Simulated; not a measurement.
# F on Ag (001), part 2 of 4

This session takes Ag and sets out to prepare the clean (001) slab, then compare the adsorption sites of F.

DFT r2SCAN, scalar-relativistic, plane waves, PAW. The steps go on from the part before.

## (5) Start: F, top (Ag)

The input, input.yaml:

```yaml
crystal:
  lattice:
    - [2.9036957659, 0.0, 0.0]
    - [-1.4518478829, 2.5146742981, 0.0]
    - [0.0, 0.0, 26.1217694939]
  atoms:
    - { symbol: Ag, position: [0.6666666667, 0.3333333333, 0.3253990891] }
    - { symbol: Ag, position: [0.3333333333, 0.6666666667, 0.4162781992] }
    - { symbol: Ag, position: [0.6666666667, 0.3333333333, 0.5058964602] }
    - { symbol: Ag, position: [0.3333333333, 0.6666666667, 0.5960324616] }
    - { symbol: F, position: [0.3333333333, 0.6666666667, 0.6733625981] }
basis:
  ecutwfc: 500
kpoints:
  mp_grid: { grid: [12, 12, 1] }
hamiltonian:
  xc: r2scan
scf:
  occupations: { method: gaussian, width: 0.1 }
output:
  forces: true
  eigenvalues: true
relax:
  adjacent_minimum: "off"
  f_tol: 0.03
  max_steps: 70
  constraints: [{ sites: [0, 1] }]
efield:
  axis: 3
  dipole_correction: true
  ramp_width: 0.04
```

On the command line:

```sh
$ dft run input.yaml --threads 2 --pin off --max-ram 5120MiB --backend cpu --events-out ev --progress --plain --runs-dir out
```

Output:

```text
Warning: RAYON_NUM_THREADS=2 ignored (pool sized by the plan → 2); use --threads N
Engine: dft, x86_64-unknown-linux-gnu
Pseudopotentials: kind: paw
Pseudopotential: Ag, paw, valence charge 19, recommended cutoff 500 eV (meta_gga), Ag.paw
Pseudopotential: F, paw, valence charge 7, recommended cutoff 500 eV (meta_gga), F.paw
Functional definition: r2SCAN
  parameter k0 = 0.174
  parameter k1 = 0.065
  parameter a1 = 4.9479
  exchange = r2scan_x(k0 = k0, k1 = k1, a1 = a1)
  correlation = r2scan_c
Crystal: 5 atoms, lattice volume = 190.737 Å³
Basis set: ecut = 500 eV, 4811 PW (Γ), exchange–correlation on 96×96×768 points (64 copies of the dense FFT grid, shifted against one another)
Bands: 50, of which v1, the nominal top of the filled ones, is band 42 counted from 1 (41 counted from 0)
Symmetry: 6 space group operations
Space group: P3m1 (ITA 156), of the structure as read, at distance tolerance 5.8e-5 Å
k-points: 19 of 144 (time reversal used)
Non-local potential: Ag, projectors of the file, l = 0: 3, l = 1: 2, l = 2: 2, l = 3: 1
Non-local potential: F, projectors of the file, l = 0: 2, l = 1: 2, l = 2: 1
PAW form: soft (Blöchl's): semilocal exchange-correlation on the pseudo side does not see the compensation charge
PAW frozen core: Ag, regenerated for the run's functional (the file was generated under x = pbe(κ = 0.804, μ = 0.2195149727645171), c = pbe(β = 0.06672455060314922))
PAW frozen core: F, regenerated for the run's functional (the file was generated under x = pbe(κ = 0.804, μ = 0.2195149727645171), c = pbe(β = 0.06672455060314922))
PAW one-centre angular grid: Ag, 590 points (default); XC on 160 Gauss nodes
PAW one-centre angular grid: F, 302 points (default); XC on 160 Gauss nodes
Initial density: superposition of atomic densities (neutral atoms: chi_scale 0, normalization atom), corrected by the library's trained network
Initial wavefunctions: pseudopotential atomic-orbital guess
Functional: x = r2scan, c = r2scan; τ floored in thin density (d = 2e-4 eV/Å³)
SCF iter   1: F=—  HF=-31222.734954 eV  |F-HF|=—  |Δ(HF+E_count)|=         —  Δρ=1.42e-2  dr2=1.36e0  dr2_τ=5.30e-2  ethr=1.77e-3  p=-0.278 e·Å  D=-2.64e-1 V/Å  ΔV_dip=6.89 eV  dr2_dipole=4.75e-1  V_vac-E_F(+/−)=11.39/4.50 eV  ⟨swp⟩=11.2  Hψ=4683  notcnv=0  defer=19
efield: sawtooth ramp at fractional position 0.9794 (placed from the atoms, in the widest stretch of the axis that holds none; the zero of the levels goes with the place), width 0.0400; the density the first Hamiltonian is built on has a dipole p = -0.278 e·Å; the dipole correction subtracts the counter field D = -2.64e-1 V/Å, which shifts the + side's vacuum level by +6.89 eV against the − side's; the planar-averaged density in the ramp window peaks in size at 1.1e-5 e/Å³
preconditioner: auto → LDOS  [metal: Δε(μ)=0.020 eV  Ē_g=10.731 eV  σ=0.100 eV  W_gap=0.11  n_scr=18 (ndim 8)  ℏωp=19.2 eV  f_vac=0.553  D(μ)=3.24/eV (n_scr^D=14)  β→1.0]
SCF iter   2: F=—  HF=-31222.731419 eV  |F-HF|=—  |Δ(HF+E_count)|=   3.53e-3  Δρ=9.54e-3  dr2=1.39e-1  dr2_τ=1.84e-2  ethr=1.64e-3  p=-0.282 e·Å  D=-2.68e-1 V/Å  ΔV_dip=6.99 eV  dr2_dipole=3.42e-3  V_vac-E_F(+/−)=11.34/4.35 eV  ⟨swp⟩=2.9  Hψ=1684  notcnv=0  defer=39
SCF iter   3: F=—  HF=-31222.709537 eV  |F-HF|=—  |Δ(HF+E_count)|=   2.19e-2  Δρ=3.18e-3  dr2=5.16e-2  dr2_τ=1.72e-3  ethr=1.68e-4  p=-0.279 e·Å  D=-2.64e-1 V/Å  ΔV_dip=6.91 eV  dr2_dipole=1.37e-2  V_vac-E_F(+/−)=11.33/4.43 eV  ⟨swp⟩=3.3  Hψ=2163  notcnv=0  defer=39
SCF iter   4: F=—  HF=-31222.708689 eV  |F-HF|=—  |Δ(HF+E_count)|=   8.48e-4  Δρ=1.52e-3  dr2=1.24e-2  dr2_τ=1.79e-4  ethr=6.21e-5  p=-0.279 e·Å  D=-2.65e-1 V/Å  ΔV_dip=6.91 eV  dr2_dipole=3.53e-3  V_vac-E_F(+/−)=11.32/4.41 eV  ⟨swp⟩=1.7  Hψ=1180  notcnv=0  defer=39
SCF iter   5: F=—  HF=-31222.709181 eV  |F-HF|=—  |Δ(HF+E_count)|=   4.92e-4  Δρ=5.04e-4  dr2=1.46e-3  dr2_τ=2.35e-5  ethr=1.50e-5  p=-0.279 e·Å  D=-2.65e-1 V/Å  ΔV_dip=6.91 eV  dr2_dipole=4.14e-4  V_vac-E_F(+/−)=11.31/4.40 eV  ⟨swp⟩=2.1  Hψ=1227  notcnv=0  defer=39
SCF iter   6: F=—  HF=-31222.709361 eV  |F-HF|=—  |Δ(HF+E_count)|=   1.80e-4  Δρ=9.70e-5  dr2=1.88e-5  dr2_τ=1.43e-6  ethr=1.76e-6  p=-0.279 e·Å  D=-2.65e-1 V/Å  ΔV_dip=6.91 eV  dr2_dipole=1.05e-7  V_vac-E_F(+/−)=11.30/4.39 eV  ⟨swp⟩=2.1  Hψ=1145  notcnv=0  defer=39
SCF iter   7: F=-31222.709356 eV  HF=-31222.709359 eV  |F-HF|=2.48e-6  |Δ(HF+E_count)|=   1.82e-6  Δρ=2.82e-5  dr2=5.81e-6  dr2_τ=1.61e-7  ethr=2.27e-8  p=-0.279 e·Å  D=-2.65e-1 V/Å  ΔV_dip=6.91 eV  dr2_dipole=1.39e-6  V_vac-E_F(+/−)=11.30/4.39 eV  ⟨swp⟩=15.9  Hψ=5042  notcnv=0
SCF 1 converged in 7 iterations: F = -31222.709356 eV  dr2 = 5.81e-6
relax step   1: F+E_penalty+E_count = -31222.70935628 eV  Δ(F+E_penalty+E_count) = +0.000e0 eV  max|allowed force component| = 6.684e-1 eV/Å  Δτ_max = 0.0000 Å  (7 SCF iters, dr2 threshold 2.25e-5 eV, accepted)
Initial density: handed on by an earlier stage of this run
Initial wavefunctions: those handed on with the density
iter 1 solved again at ethr=1.36e-3 eV; its pass at ethr=3.10e-3 eV (dr2=1.13e0 eV) is discarded
SCF iter   1: F=—  HF=-31222.437307 eV  |F-HF|=—  |Δ(HF+E_count)|=         —  Δρ=1.35e-2  dr2=1.12e0  dr2_τ=7.92e-1  ethr=1.36e-3  p=-0.279 e·Å  D=-2.65e-1 V/Å  ΔV_dip=6.91 eV  dr2_dipole=4.44e-1  V_vac-E_F(+/−)=11.41/4.49 eV  ⟨swp⟩=1.0  Hψ=2851  notcnv=0  defer=40
efield: sawtooth ramp at fractional position 0.9794 (handed on by an earlier solve), width 0.0400; the density the first Hamiltonian is built on has a dipole p = -0.279 e·Å; the dipole correction subtracts the counter field D = -2.65e-1 V/Å, which shifts the + side's vacuum level by +6.91 eV against the − side's; the planar-averaged density in the ramp window peaks in size at 3.6e-6 e/Å³
preconditioner: auto → LDOS  [metal: Δε(μ)=0.065 eV  Ē_g=10.690 eV  σ=0.100 eV  W_gap=0.36  n_scr=18 (ndim 8)  ℏωp=19.2 eV  f_vac=0.557  D(μ)=3.04/eV (n_scr^D=14)  β→1.0]
SCF iter   2: F=—  HF=-31222.732854 eV  |F-HF|=—  |Δ(HF+E_count)|=   2.96e-1  Δρ=4.74e-3  dr2=7.04e-2  dr2_τ=8.13e-3  ethr=1.36e-3  p=-0.275 e·Å  D=-2.61e-1 V/Å  ΔV_dip=6.81 eV  dr2_dipole=1.81e-2  V_vac-E_F(+/−)=11.17/4.36 eV  ⟨swp⟩=2.0  Hψ=1097  notcnv=0  defer=40
SCF iter   3: F=—  HF=-31222.726851 eV  |F-HF|=—  |Δ(HF+E_count)|=   6.00e-3  Δρ=1.55e-3  dr2=5.21e-3  dr2_τ=4.50e-4  ethr=8.48e-5  p=-0.278 e·Å  D=-2.63e-1 V/Å  ΔV_dip=6.88 eV  dr2_dipole=3.04e-4  V_vac-E_F(+/−)=11.28/4.40 eV  ⟨swp⟩=2.1  Hψ=1708  notcnv=0  defer=41
SCF iter   4: F=—  HF=-31222.726165 eV  |F-HF|=—  |Δ(HF+E_count)|=   6.86e-4  Δρ=4.52e-4  dr2=1.33e-3  dr2_τ=3.59e-5  ethr=6.28e-6  p=-0.277 e·Å  D=-2.63e-1 V/Å  ΔV_dip=6.88 eV  dr2_dipole=1.85e-5  V_vac-E_F(+/−)=11.28/4.40 eV  ⟨swp⟩=2.5  Hψ=1588  notcnv=0  defer=41
SCF iter   5: F=—  HF=-31222.726148 eV  |F-HF|=—  |Δ(HF+E_count)|=   1.72e-5  Δρ=2.34e-4  dr2=2.46e-4  dr2_τ=4.03e-6  ethr=1.60e-6  p=-0.277 e·Å  D=-2.63e-1 V/Å  ΔV_dip=6.87 eV  dr2_dipole=3.34e-6  V_vac-E_F(+/−)=11.27/4.40 eV  ⟨swp⟩=2.1  Hψ=1427  notcnv=0  defer=41
SCF iter   6: F=—  HF=-31222.726169 eV  |F-HF|=—  |Δ(HF+E_count)|=   2.17e-5  Δρ=1.03e-4  dr2=4.13e-5  dr2_τ=7.18e-7  ethr=2.97e-7  p=-0.277 e·Å  D=-2.63e-1 V/Å  ΔV_dip=6.87 eV  dr2_dipole=4.56e-7  V_vac-E_F(+/−)=11.28/4.40 eV  ⟨swp⟩=1.6  Hψ=977  notcnv=0  defer=41
SCF iter   7: F=-31222.726168 eV  HF=-31222.726170 eV  |F-HF|=1.49e-6  |Δ(HF+E_count)|=   2.48e-7  Δρ=2.48e-5  dr2=2.33e-6  dr2_τ=8.18e-8  ethr=3.36e-8  p=-0.277 e·Å  D=-2.63e-1 V/Å  ΔV_dip=6.87 eV  dr2_dipole=8.96e-10  V_vac-E_F(+/−)=11.28/4.40 eV  ⟨swp⟩=14.3  Hψ=4607  notcnv=0
SCF 2 converged in 7 iterations: F = -31222.726168 eV  dr2 = 2.33e-6
relax step   2: F+E_penalty+E_count = -31222.72616805 eV  Δ(F+E_penalty+E_count) = -1.681e-2 eV  max|allowed force component| = 4.195e-1 eV/Å  Δτ_max = 0.0747 Å  (7 SCF iters, dr2 threshold 2.79e-5 eV, accepted)
SCF iter   1: F=—  HF=-31222.681423 eV  |F-HF|=—  |Δ(HF+E_count)|=         —  Δρ=2.06e-3  dr2=8.72e-3  dr2_τ=9.15e-2  ethr=1.03e-3  p=-0.277 e·Å  D=-2.63e-1 V/Å  ΔV_dip=6.87 eV  dr2_dipole=5.06e-4  V_vac-E_F(+/−)=11.28/4.41 eV  ⟨swp⟩=3.0  Hψ=1495  notcnv=0  defer=35
efield: sawtooth ramp at fractional position 0.9794 (handed on by an earlier solve), width 0.0400; the density the first Hamiltonian is built on has a dipole p = -0.277 e·Å; the dipole correction subtracts the counter field D = -2.63e-1 V/Å, which shifts the + side's vacuum level by +6.87 eV against the − side's; the planar-averaged density in the ramp window peaks in size at 2.3e-6 e/Å³
preconditioner: auto → LDOS  [metal: Δε(μ)=0.038 eV  Ē_g=10.702 eV  σ=0.100 eV  W_gap=0.21  n_scr=18 (ndim 8)  ℏωp=19.2 eV  f_vac=0.557  D(μ)=4.24/eV (n_scr^D=16)  β→1.0]
SCF iter   2: F=—  HF=-31222.733961 eV  |F-HF|=—  |Δ(HF+E_count)|=   5.25e-2  Δρ=1.59e-3  dr2=1.34e-2  dr2_τ=1.24e-4  ethr=1.05e-5  p=-0.276 e·Å  D=-2.62e-1 V/Å  ΔV_dip=6.83 eV  dr2_dipole=3.27e-3  V_vac-E_F(+/−)=11.25/4.42 eV  ⟨swp⟩=2.9  Hψ=2178  notcnv=0  defer=36
SCF iter   3: F=—  HF=-31222.732473 eV  |F-HF|=—  |Δ(HF+E_count)|=   1.49e-3  Δρ=7.30e-4  dr2=2.44e-3  dr2_τ=4.34e-5  ethr=1.05e-5  p=-0.276 e·Å  D=-2.62e-1 V/Å  ΔV_dip=6.84 eV  dr2_dipole=9.40e-4  V_vac-E_F(+/−)=11.25/4.41 eV  ⟨swp⟩=2.0  Hψ=1415  notcnv=0  defer=36
SCF iter   4: F=—  HF=-31222.732648 eV  |F-HF|=—  |Δ(HF+E_count)|=   1.74e-4  Δρ=5.58e-4  dr2=7.48e-4  dr2_τ=4.73e-5  ethr=2.94e-6  p=-0.276 e·Å  D=-2.62e-1 V/Å  ΔV_dip=6.84 eV  dr2_dipole=1.60e-5  V_vac-E_F(+/−)=11.25/4.41 eV  ⟨swp⟩=2.2  Hψ=1522  notcnv=0  defer=36
SCF iter   5: F=—  HF=-31222.732488 eV  |F-HF|=—  |Δ(HF+E_count)|=   1.59e-4  Δρ=1.01e-4  dr2=3.14e-5  dr2_τ=1.02e-6  ethr=9.01e-7  p=-0.276 e·Å  D=-2.62e-1 V/Å  ΔV_dip=6.85 eV  dr2_dipole=1.55e-6  V_vac-E_F(+/−)=11.25/4.40 eV  ⟨swp⟩=2.3  Hψ=1465  notcnv=0  defer=36
SCF iter   6: F=-31222.732488 eV  HF=-31222.732495 eV  |F-HF|=6.94e-6  |Δ(HF+E_count)|=   6.38e-6  Δρ=5.20e-5  dr2=1.04e-5  dr2_τ=2.04e-7  ethr=1.32e-8  p=-0.276 e·Å  D=-2.62e-1 V/Å  ΔV_dip=6.85 eV  dr2_dipole=4.06e-7  V_vac-E_F(+/−)=11.25/4.40 eV  ⟨swp⟩=13.9  Hψ=4659  notcnv=0
SCF 3 converged in 6 iterations: F = -31222.732488 eV  dr2 = 1.04e-5
relax step   3: F+E_penalty+E_count = -31222.73248793 eV  Δ(F+E_penalty+E_count) = -6.320e-3 eV  max|allowed force component| = 1.582e-2 eV/Å  Δτ_max = 0.0196 Å  (6 SCF iters, dr2 threshold 1.10e-5 eV, accepted)
iter 1 solved again at ethr=1.26e-8 eV; its pass at ethr=3.10e-3 eV (dr2=1.04e-5 eV) is discarded
SCF iter   1: F=—  HF=-31222.732495 eV  |F-HF|=—  |Δ(HF+E_count)|=         —  Δρ=5.20e-5  dr2=1.04e-5  dr2_τ=2.04e-7  ethr=1.26e-8  p=-0.276 e·Å  D=-2.62e-1 V/Å  ΔV_dip=6.85 eV  dr2_dipole=4.05e-7  V_vac-E_F(+/−)=11.25/4.40 eV  ⟨swp⟩=1.0  Hψ=2356  notcnv=0
efield: sawtooth ramp at fractional position 0.9794 (handed on by an earlier solve), width 0.0400; the density the first Hamiltonian is built on has a dipole p = -0.276 e·Å; the dipole correction subtracts the counter field D = -2.62e-1 V/Å, which shifts the + side's vacuum level by +6.85 eV against the − side's; the planar-averaged density in the ramp window peaks in size at 2.5e-6 e/Å³
preconditioner: auto → LDOS  [metal: Δε(μ)=0.041 eV  Ē_g=10.699 eV  σ=0.100 eV  W_gap=0.22  n_scr=18 (ndim 8)  ℏωp=19.2 eV  f_vac=0.557  D(μ)=4.21/eV (n_scr^D=16)  β→1.0]
SCF iter   2: F=—  HF=-31222.732497 eV  |F-HF|=—  |Δ(HF+E_count)|=   2.12e-6  Δρ=4.27e-5  dr2=5.38e-6  dr2_τ=1.70e-7  ethr=1.26e-8  p=-0.276 e·Å  D=-2.62e-1 V/Å  ΔV_dip=6.85 eV  dr2_dipole=5.55e-7  V_vac-E_F(+/−)=11.25/4.40 eV  ⟨swp⟩=2.0  Hψ=1532  notcnv=0
SCF iter   3: F=—  HF=-31222.732496 eV  |F-HF|=—  |Δ(HF+E_count)|=   9.40e-7  Δρ=1.72e-5  dr2=1.44e-6  dr2_τ=2.93e-8  ethr=6.48e-9  p=-0.276 e·Å  D=-2.62e-1 V/Å  ΔV_dip=6.85 eV  dr2_dipole=1.81e-8  V_vac-E_F(+/−)=11.25/4.40 eV  ⟨swp⟩=2.1  Hψ=1495  notcnv=0
SCF iter   4: F=—  HF=-31222.732496 eV  |F-HF|=—  |Δ(HF+E_count)|=   1.99e-7  Δρ=8.84e-6  dr2=3.06e-7  dr2_τ=7.48e-9  ethr=1.74e-9  p=-0.276 e·Å  D=-2.62e-1 V/Å  ΔV_dip=6.85 eV  dr2_dipole=1.23e-8  V_vac-E_F(+/−)=11.25/4.40 eV  ⟨swp⟩=2.1  Hψ=1360  notcnv=0
SCF iter   5: F=-31222.732496 eV  HF=-31222.732496 eV  |F-HF|=4.39e-9  |Δ(HF+E_count)|=   9.78e-8  Δρ=2.48e-6  dr2=1.71e-8  dr2_τ=7.86e-10  ethr=1.20e-10  p=-0.276 e·Å  D=-2.62e-1 V/Å  ΔV_dip=6.85 eV  dr2_dipole=6.02e-10  V_vac-E_F(+/−)=11.25/4.40 eV  ⟨swp⟩=9.8  Hψ=4192  notcnv=0
SCF 4 converged in 5 iterations: F = -31222.732496 eV  dr2 = 1.71e-8
relax step   4: F+E_penalty+E_count = -31222.73249635 eV  Δ(F+E_penalty+E_count) = -8.424e-6 eV  max|allowed force component| = 1.683e-2 eV/Å  Δτ_max = 0.0000 Å  (5 SCF iters, accepted)
iter 1 solved again at ethr=2.05e-11 eV; its pass at ethr=3.10e-3 eV (dr2=1.70e-8 eV) is discarded
SCF iter   1: F=—  HF=-31222.732496 eV  |F-HF|=—  |Δ(HF+E_count)|=         —  Δρ=2.48e-6  dr2=1.71e-8  dr2_τ=7.85e-10  ethr=2.05e-11  p=-0.276 e·Å  D=-2.62e-1 V/Å  ΔV_dip=6.85 eV  dr2_dipole=6.01e-10  V_vac-E_F(+/−)=11.25/4.40 eV  ⟨swp⟩=1.1  Hψ=3003  notcnv=0
efield: sawtooth ramp at fractional position 0.9794 (kept from the solve that this one continues, or follows in the run), width 0.0400; the density the first Hamiltonian is built on has a dipole p = -0.276 e·Å; the dipole correction subtracts the counter field D = -2.62e-1 V/Å, which shifts the + side's vacuum level by +6.85 eV against the − side's; the planar-averaged density in the ramp window peaks in size at 2.2e-6 e/Å³
SCF iter   2: F=-31222.732496 eV  HF=-31222.732496 eV  |F-HF|=3.70e-9  |Δ(HF+E_count)|=   3.87e-9  Δρ=2.30e-6  dr2=1.23e-8  dr2_τ=6.13e-10  ethr=2.05e-11  p=-0.276 e·Å  D=-2.62e-1 V/Å  ΔV_dip=6.85 eV  dr2_dipole=7.21e-10  V_vac-E_F(+/−)=11.25/4.40 eV  ⟨swp⟩=7.2  Hψ=4024  notcnv=0
SCF 5 converged in 2 iterations: F = -31222.732496 eV  dr2 = 1.23e-8
SCF converged after 2 iterations
Free energy (F): -31222.732496 eV
Harris-Foulkes:  -31222.732496 eV  (|F-HF|=3.70e-9)
Internal energy: -31222.711468 eV  (E = F + TS)
E sigma→0 (E₀):  -31222.721982 eV
Entropy (-TS):   -0.021028 eV (-4.206 meV/atom)
Fermi energy:    1.324232 eV
Dipole field:    D = -0.262142 V/Å  (p = -0.276319 e·Å, saw-weighted, corrected)
Work function:   Φ+ = 11.2518 eV   Φ− = 4.4042 eV
Levels:          The Fermi level and band energies are counted from a zero that moves with the ramp; work functions are not
--- Per-component energies (eV) ---
  E_band       = -2243.829274
  E_kinetic    = 2316.012401
  E_local      = -146866.120421  (includes V_loc(G=0)·N_el)
  E_nonlocal   = 399.054050
  E_hartree    = 72388.226724
  E_xc         = -790.249277
  E_vxc        = -1164.362200  (∫ρ·V_xc dr)
  E_paw        = -15891.795969  (= ΣΔE_a)
  E_vpaw       = -1777.642323  (= ΣTr[D̂ρ^β])
  E_aug_tail   = 0.001243  (compensation charges beyond the density's cutoff)
  E_vtau       = 84.536673  (kinetic-family band-sum trace: ∫τ·v_τ [+ j·A + Jᵃ·Aᵃ] dr)
  E_efield     = 0.036217  (sawtooth field / dipole correction)
  E_vefield    = -11.765048  (∫n·V_field dr)
  E_ewald      = 57224.192198
  E_core_change = -2.068634  (= ΣΔE_core)
  E_smearing   = -0.021028  (= −TS)
  E_closure    = -0.000000  (closes the sum)
  Σ components = -31222.732496   (vs F -31222.732496, Δ=0.00e0)
--- Forces (eV/Å), atoms counted from 1 ---
  atom   1  Ag    -0.00000000     0.00000000     0.05486569
  atom   2  Ag     0.00000000     0.00000000    -0.05458716
  atom   3  Ag    -0.00000000    -0.00000000    -0.01682185
  atom   4  Ag     0.00000000    -0.00000000     0.01399354
  atom   5  F     -0.00000000     0.00000000     0.00252608
  max |Σ_I F_I| component: 2.37e-5 eV/Å
--- Band table (eV; the first three rows and the last of 19) ---
  k-point 0: bands = ["-93.2719", "-93.1384", "-93.0486", "-92.3979", "-55.9108", "-55.8296", "-55.8296", "-55.7580", "-55.6844", "-55.6844", "-55.6515", "-55.6115", "-55.6115", "-54.9970", "-54.9506", "-54.9506", "-20.0010", "-5.9971", "-5.1872", "-4.9792", "-4.3819", "-3.6753", "-3.6753", "-3.6382", "-3.5257", "-3.5257", "-3.4162", "-3.3490", "-3.3490", "-2.9081", "-2.9081", "-2.6461", "-2.6461", "-2.2640", "-2.2640", "-2.1453", "-2.0649", "-2.0649", "-1.6379", "-1.6379", "-0.3146", "1.3016", "1.3705", "1.3705", "5.4717", "6.1424", "7.3147", "8.8838", "10.4186", "12.4664"]
  k-point 1: bands = ["-93.2711", "-93.1377", "-93.0479", "-92.3972", "-55.9091", "-55.8384", "-55.8317", "-55.7571", "-55.6925", "-55.6865", "-55.6508", "-55.6196", "-55.6135", "-54.9962", "-54.9586", "-54.9526", "-19.9822", "-5.8065", "-5.0509", "-4.8260", "-4.2741", "-3.7629", "-3.6650", "-3.5825", "-3.5602", "-3.4513", "-3.4460", "-3.3704", "-3.2579", "-2.9633", "-2.9067", "-2.7883", "-2.6110", "-2.4677", "-2.2863", "-2.2641", "-2.0559", "-1.8191", "-1.6558", "-1.6388", "-0.0744", "1.2660", "1.3516", "1.6600", "5.5852", "6.2903", "7.4814", "9.0519", "10.5964", "12.6314"]
  k-point 2: bands = ["-93.2691", "-93.1357", "-93.0459", "-92.3952", "-55.9045", "-55.8618", "-55.8375", "-55.7551", "-55.7145", "-55.6921", "-55.6492", "-55.6415", "-55.6192", "-54.9940", "-54.9804", "-54.9582", "-19.9303", "-5.3060", "-4.7557", "-4.4809", "-4.1126", "-3.8981", "-3.7707", "-3.6270", "-3.5151", "-3.3325", "-3.3307", "-3.2749", "-3.2137", "-3.0187", "-2.9184", "-2.8812", "-2.6434", "-2.5163", "-2.3594", "-2.1953", "-2.0283", "-2.0128", "-1.6407", "-1.1536", "0.4274", "1.0534", "1.3004", "2.5040", "5.9152", "6.7527", "7.9792", "9.5474", "11.1205", "13.1159"]
  k-point 18: bands = ["-93.2592", "-93.1261", "-93.0361", "-92.3857", "-55.9202", "-55.9163", "-55.8840", "-55.7694", "-55.7670", "-55.7478", "-55.6971", "-55.6951", "-55.6406", "-55.0348", "-55.0343", "-54.9836", "-19.6748", "-4.5837", "-4.3405", "-4.2958", "-4.0243", "-4.0189", "-3.9466", "-3.7661", "-3.4716", "-3.2391", "-3.2380", "-3.2316", "-2.9465", "-2.6685", "-2.6196", "-2.4616", "-2.4033", "-2.2130", "-2.0468", "-2.0460", "-1.7863", "0.3785", "0.4092", "1.1877", "4.9502", "5.0170", "5.2651", "5.8779", "6.5838", "6.7206", "7.7241", "8.4652", "8.7260", "10.0151"]
--- Relaxed structure (4 steps of the walk, 4 accepted, 0 SCFs on fresh bases) ---
  F+E_penalty+E_count = -31222.73249635 eV   max|allowed force component| = 1.683e-2 eV/Å
  atoms:
    - { symbol: Ag, position: [0.6666666666666667, 0.3333333333333334, 0.3253990890999999] }
    - { symbol: Ag, position: [0.3333333333333333, 0.6666666666666667, 0.4162781992] }
    - { symbol: Ag, position: [0.6666666666666667, 0.3333333333333334, 0.5067357527247871] }
    - { symbol: Ag, position: [0.3333333333333333, 0.6666666666666667, 0.5951459129090878] }
    - { symbol: F, position: [0.3333333333333333, 0.6666666666666667, 0.670326971236743] }
```

Wall time 81 s (2 threads of Intel Xeon Platinum 8488C (Sapphire Rapids), shared host); peak memory 0.93 GiB.

Relaxation path:

```
step  E - E(step 1) (eV/cell)  largest force component (eV/Å)
   1                   0.0000                          0.6684
   2                  -0.0168                          0.4195
   3                  -0.0231                          0.0158
   4                  -0.0231                          0.0168
```

Step 1 is the start.

Read from this run: work function 11.25 eV (top face), 4.40 eV (bottom face); dipole along +c -0.276 e·Å per cell.

[end of part 2 of 4]
